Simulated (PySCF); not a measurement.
# CH4AlBrO (SMILES [CH3][Al]([OH])[Br]): BLYP/def2-SVP

What is the vertical ionisation energy of CH4AlBrO at BLYP/def2-SVP? 

The calculation is run with PySCF 2.14.0.

### 1 The structure to begin with

CH4AlBrO: 8 atoms, total charge 0, spin state singlet. SMILES: `[CH3][Al]([OH])[Br]`. Geometry: relaxed at PBE0-D4/def2-TZVP. This is one conformer, not always the lowest.

Bond lengths: C1–Al2 1.930 Å, Al2–O3 1.689 Å, Al2–Br4 2.266 Å, C1–H5 1.093 Å, C1–H6 1.092 Å, C1–H7 1.093 Å, O3–H8 0.956 Å. Angles: C1–Al2–O3 120.9°, C1–Al2–Br4 121.3°, O3–Al2–Br4 117.8°, Al2–C1–H5 110.8°, Al2–C1–H6 111.3°, Al2–C1–H7 110.8°, Al2–O3–H8 123.2°, H5–C1–H6 108.5°, H5–C1–H7 106.9°, H6–C1–H7 108.5°.

### 2 A single-point energy at BLYP/def2-SVP

Contents of calc.py:

```python
# [CH3][Al]([OH])[Br]
from pyscf import gto, dft

system = gto.M(
    atom='''
C    0.042800   1.297700  -0.084400
Al  -0.087700  -0.627200  -0.128500
O    0.530700  -1.567200   1.131100
Br  -1.071500  -1.702000  -1.863900
H   -0.949600   1.754600  -0.128800
H    0.541700   1.640900   0.824100
H    0.601900   1.668200  -0.948000
H    0.484100  -2.522100   1.142800
''',
    verbose=4,
    max_memory=1860,
    spin=0,
    basis='def2-svp',
)

mf = dft.RKS(system, xc='blyp')
mf.grids.level = 6
mf.conv_tol = 1e-10
mf.kernel()
if not mf.converged:
    mf = mf.newton().run(mf.mo_coeff, mf.mo_occ)

e_final = mf.e_tot
print(f'total energy: {e_final:.8f} hartree')
```

The run is started by

```sh
OMP_NUM_THREADS=1 python calc.py
```

Log:

```text
PySCF version 2.14.0

[INPUT] num. atoms = 8
[INPUT] num. electrons = 66
[INPUT] charge = 0
[INPUT] spin (= nelec alpha-beta = 2S) = 0
[INPUT] symmetry False subgroup None
[INPUT] Mole.unit = angstrom
[INPUT] Symbol           X                Y                Z      unit          X                Y                Z       unit  Magmom
[INPUT]  1 C      0.042800000000   1.297700000000  -0.084400000000 AA    0.080880278131   2.452297591848  -0.159492884913 Bohr   0.0
[INPUT]  2 Al    -0.087700000000  -0.627200000000  -0.128500000000 AA   -0.165728981124  -1.185236225327  -0.242829807007 Bohr   0.0
[INPUT]  3 O      0.530700000000  -1.567200000000   1.131100000000 AA    1.002877654307  -2.961578782418   2.137469219496 Bohr   0.0
[INPUT]  4 Br    -1.071500000000  -1.702000000000  -1.863900000000 AA   -2.024841542471  -3.216313864010  -3.522260523577 Bohr   0.0
[INPUT]  5 H     -0.949600000000   1.754600000000  -0.128800000000 AA   -1.794483927887   3.315713458162  -0.243396724844 Bohr   0.0
[INPUT]  6 H      0.541700000000   1.640900000000   0.824100000000 AA    1.023664641677   3.100851597799   1.557323299254 Bohr   0.0
[INPUT]  7 H      0.601900000000   1.668200000000  -0.948000000000 AA    1.137426154376   3.152441120999  -1.791460366088 Bohr   0.0
[INPUT]  8 H      0.484100000000  -2.522100000000   1.142800000000 AA    0.914816416902  -4.766078258766   2.159579015153 Bohr   0.0

nuclear repulsion = 290.919384814347
number of shells = 44
number of NR pGTOs = 186
number of NR cGTOs = 98
basis = def2-svp
ecp = {}

******** <class 'pyscf.dft.rks.RKS'> ********
method = RKS
initial guess = minao
damping factor = 0
level_shift factor = 0
DIIS = <class 'pyscf.scf.diis.CDIIS'>
diis_start_cycle = 1
diis_space = 8
diis_damp = 0
SCF conv_tol = 1e-10
SCF conv_tol_grad = None
SCF max_cycles = 50
direct_scf = True
direct_scf_tol = 1e-13
XC library pyscf.dft.libxc version 7.0.0
    S. Lehtola, C. Steigemann, M. J.T. Oliveira, and M. A.L. Marques.,  SoftwareX 7, 1–5 (2018)
XC functionals = blyp
    A. D. Becke.,  Phys. Rev. A 38, 3098 (1988)
    C. Lee, W. Yang, and R. G. Parr.,  Phys. Rev. B 37, 785 (1988)
    B. Miehlich, A. Savin, H. Stoll, and H. Preuss.,  Chem. Phys. Lett. 157, 200 (1989)
radial grids:
    Treutler-Ahlrichs [JCP 102, 346 (1995); DOI:10.1063/1.469408] (M4) radial grids

becke partition: Becke, JCP 88, 2547 (1988); DOI:10.1063/1.454033
pruning grids: <function nwchem_prune>
grids dens level: 6
symmetrized grids: False
atomic radii adjust function: <function treutler_atomic_radii_adjust>
small_rho_cutoff = 0
Set gradient conv threshold to 1e-05
Initial guess from minao.
tot grids = 390264
init E= -2930.96569791223
  HOMO = -0.306018431295095  LUMO = -0.0705452728408185  gap/eV = 6.40755
cycle= 1 E= -2931.73105849812  delta_E= -0.765  |g|= 1.04  |ddm|=  2.9
  HOMO = -0.0813243517180826  LUMO = 0.0117964910294504  gap/eV = 2.53395
cycle= 2 E= -2930.06765851143  delta_E= 1.66  |g|= 2.75  |ddm|= 3.41
  HOMO = -0.204149969064261  LUMO = -0.0320645412027352  gap/eV = 4.68268
cycle= 3 E= -2931.90789821639  delta_E= -1.84  |g|= 0.413  |ddm|= 2.95
  HOMO = -0.24896009281779  LUMO = -0.0329961268128027  gap/eV = 5.87668
cycle= 4 E= -2931.94752601278  delta_E= -0.0396  |g|= 0.225  |ddm|= 0.696
  HOMO = -0.248866595347952  LUMO = -0.0312299822548385  gap/eV = 5.92219
cycle= 5 E= -2931.95971351559  delta_E= -0.0122  |g|= 0.0399  |ddm|= 0.223
  HOMO = -0.241387195476069  LUMO = -0.0301146888870602  gap/eV = 5.74902
cycle= 6 E= -2931.96016481398  delta_E= -0.000451  |g|= 0.0198  |ddm|= 0.0784
  HOMO = -0.242870803849402  LUMO = -0.0300244464366397  gap/eV = 5.79184
cycle= 7 E= -2931.96024302968  delta_E= -7.82e-05  |g|= 0.00441  |ddm|= 0.0237
  HOMO = -0.242750826869261  LUMO = -0.0303078098077351  gap/eV = 5.78087
cycle= 8 E= -2931.96024756862  delta_E= -4.54e-06  |g|= 0.00134  |ddm|= 0.0064
  HOMO = -0.242752520841257  LUMO = -0.0302254784666425  gap/eV = 5.78316
cycle= 9 E= -2931.96024816884  delta_E= -6e-07  |g|= 0.000201  |ddm|= 0.00191
  HOMO = -0.24275562120309  LUMO = -0.0302324841861351  gap/eV = 5.78305
cycle= 10 E= -2931.9602481777  delta_E= -8.87e-09  |g|= 3.37e-05  |ddm|= 0.000221
  HOMO = -0.242756003735177  LUMO = -0.0302320080423518  gap/eV = 5.78307
cycle= 11 E= -2931.96024817808  delta_E= -3.78e-10  |g|= 6.64e-06  |ddm|= 5.44e-05
  HOMO = -0.242755442213212  LUMO = -0.0302319886183861  gap/eV = 5.78306
cycle= 12 E= -2931.96024817811  delta_E= -2.41e-11  |g|= 8.19e-07  |ddm|= 9.15e-06
  HOMO = -0.242755252682002  LUMO = -0.0302319664940418  gap/eV = 5.78305
Extra cycle  E= -2931.9602481781  delta_E= 3.18e-12  |g|= 9.32e-07  |ddm|= 2.52e-06
converged SCF energy = -2931.9602481781
total energy: -2931.96024818 hartree
```

Run time: 38 s. Hardware: 1 thread of Arm Neoverse V1, shared host; peak memory 0.52 GiB.

### 3 The doublet cation at the same level

Contents of job.py:

```python
from pyscf import gto, dft

molecule = gto.M(
    atom=[
    ('C', (0.042800, 1.297700, -0.084400)),
    ('Al', (-0.087700, -0.627200, -0.128500)),
    ('O', (0.530700, -1.567200, 1.131100)),
    ('Br', (-1.071500, -1.702000, -1.863900)),
    ('H', (-0.949600, 1.754600, -0.128800)),
    ('H', (0.541700, 1.640900, 0.824100)),
    ('H', (0.601900, 1.668200, -0.948000)),
    ('H', (0.484100, -2.522100, 1.142800)),
],
    verbose=3,
    max_memory=1860,
    spin=1,
    charge=1,
    basis='def2-svp',
)

mf = dft.UKS(molecule)
mf.xc = 'blyp'
mf.grids.level = 6
mf.conv_tol = 1e-10
mf.kernel()
if not mf.converged:
    mf = mf.newton().run(mf.mo_coeff, mf.mo_occ)

etot = mf.e_tot
print('E = %.10f Eh' % etot)
```

The run is started by

```sh
OMP_NUM_THREADS=1 python job.py
```

Log:

```text
WARN: HOMO -0.306018431295095 >= LUMO -0.306018431295093

WARN: HOMO -0.47141448792155 >= LUMO -0.471264930549634

converged SCF energy = -2931.60104027916  <S^2> = 0.7520757  2S+1 = 2.0020746
E = -2931.6010402792 Eh
```

Run time: 1.7 min. Hardware: 1 thread of Arm Neoverse V1, shared host; peak memory 0.55 GiB.

### 4 Results

Level: BLYP/def2-SVP.

| quantity | value |
| --- | --- |
| singlet CH4AlBrO: total energy | -2931.96025 Eh |
| singlet CH4AlBrO: dipole moment | 0.72 D |
| singlet CH4AlBrO: HOMO energy | -6.61 eV |
| singlet CH4AlBrO: LUMO energy | -0.82 eV |
| singlet CH4AlBrO: HOMO–LUMO gap | 5.78 eV |
| doublet cation: total energy | -2931.60104 Eh |
| doublet cation: HOMO energy (highest over α and β) | -12.94 eV |
| doublet cation: LUMO energy (lowest over α and β) | -12.83 eV |
| doublet cation: ⟨S²⟩ | 0.752 |
| vertical ionisation energy (to the doublet cation) | 9.775 eV |

In words: The vertical ionisation energy comes to 9.77 eV (943 kJ/mol). −ε(HOMO) before ionisation, 6.61 eV, is 3.17 eV below this ionisation energy. Mulliken charges (singlet CH4AlBrO) run from -0.37 on O3 to +0.60 on Al2.
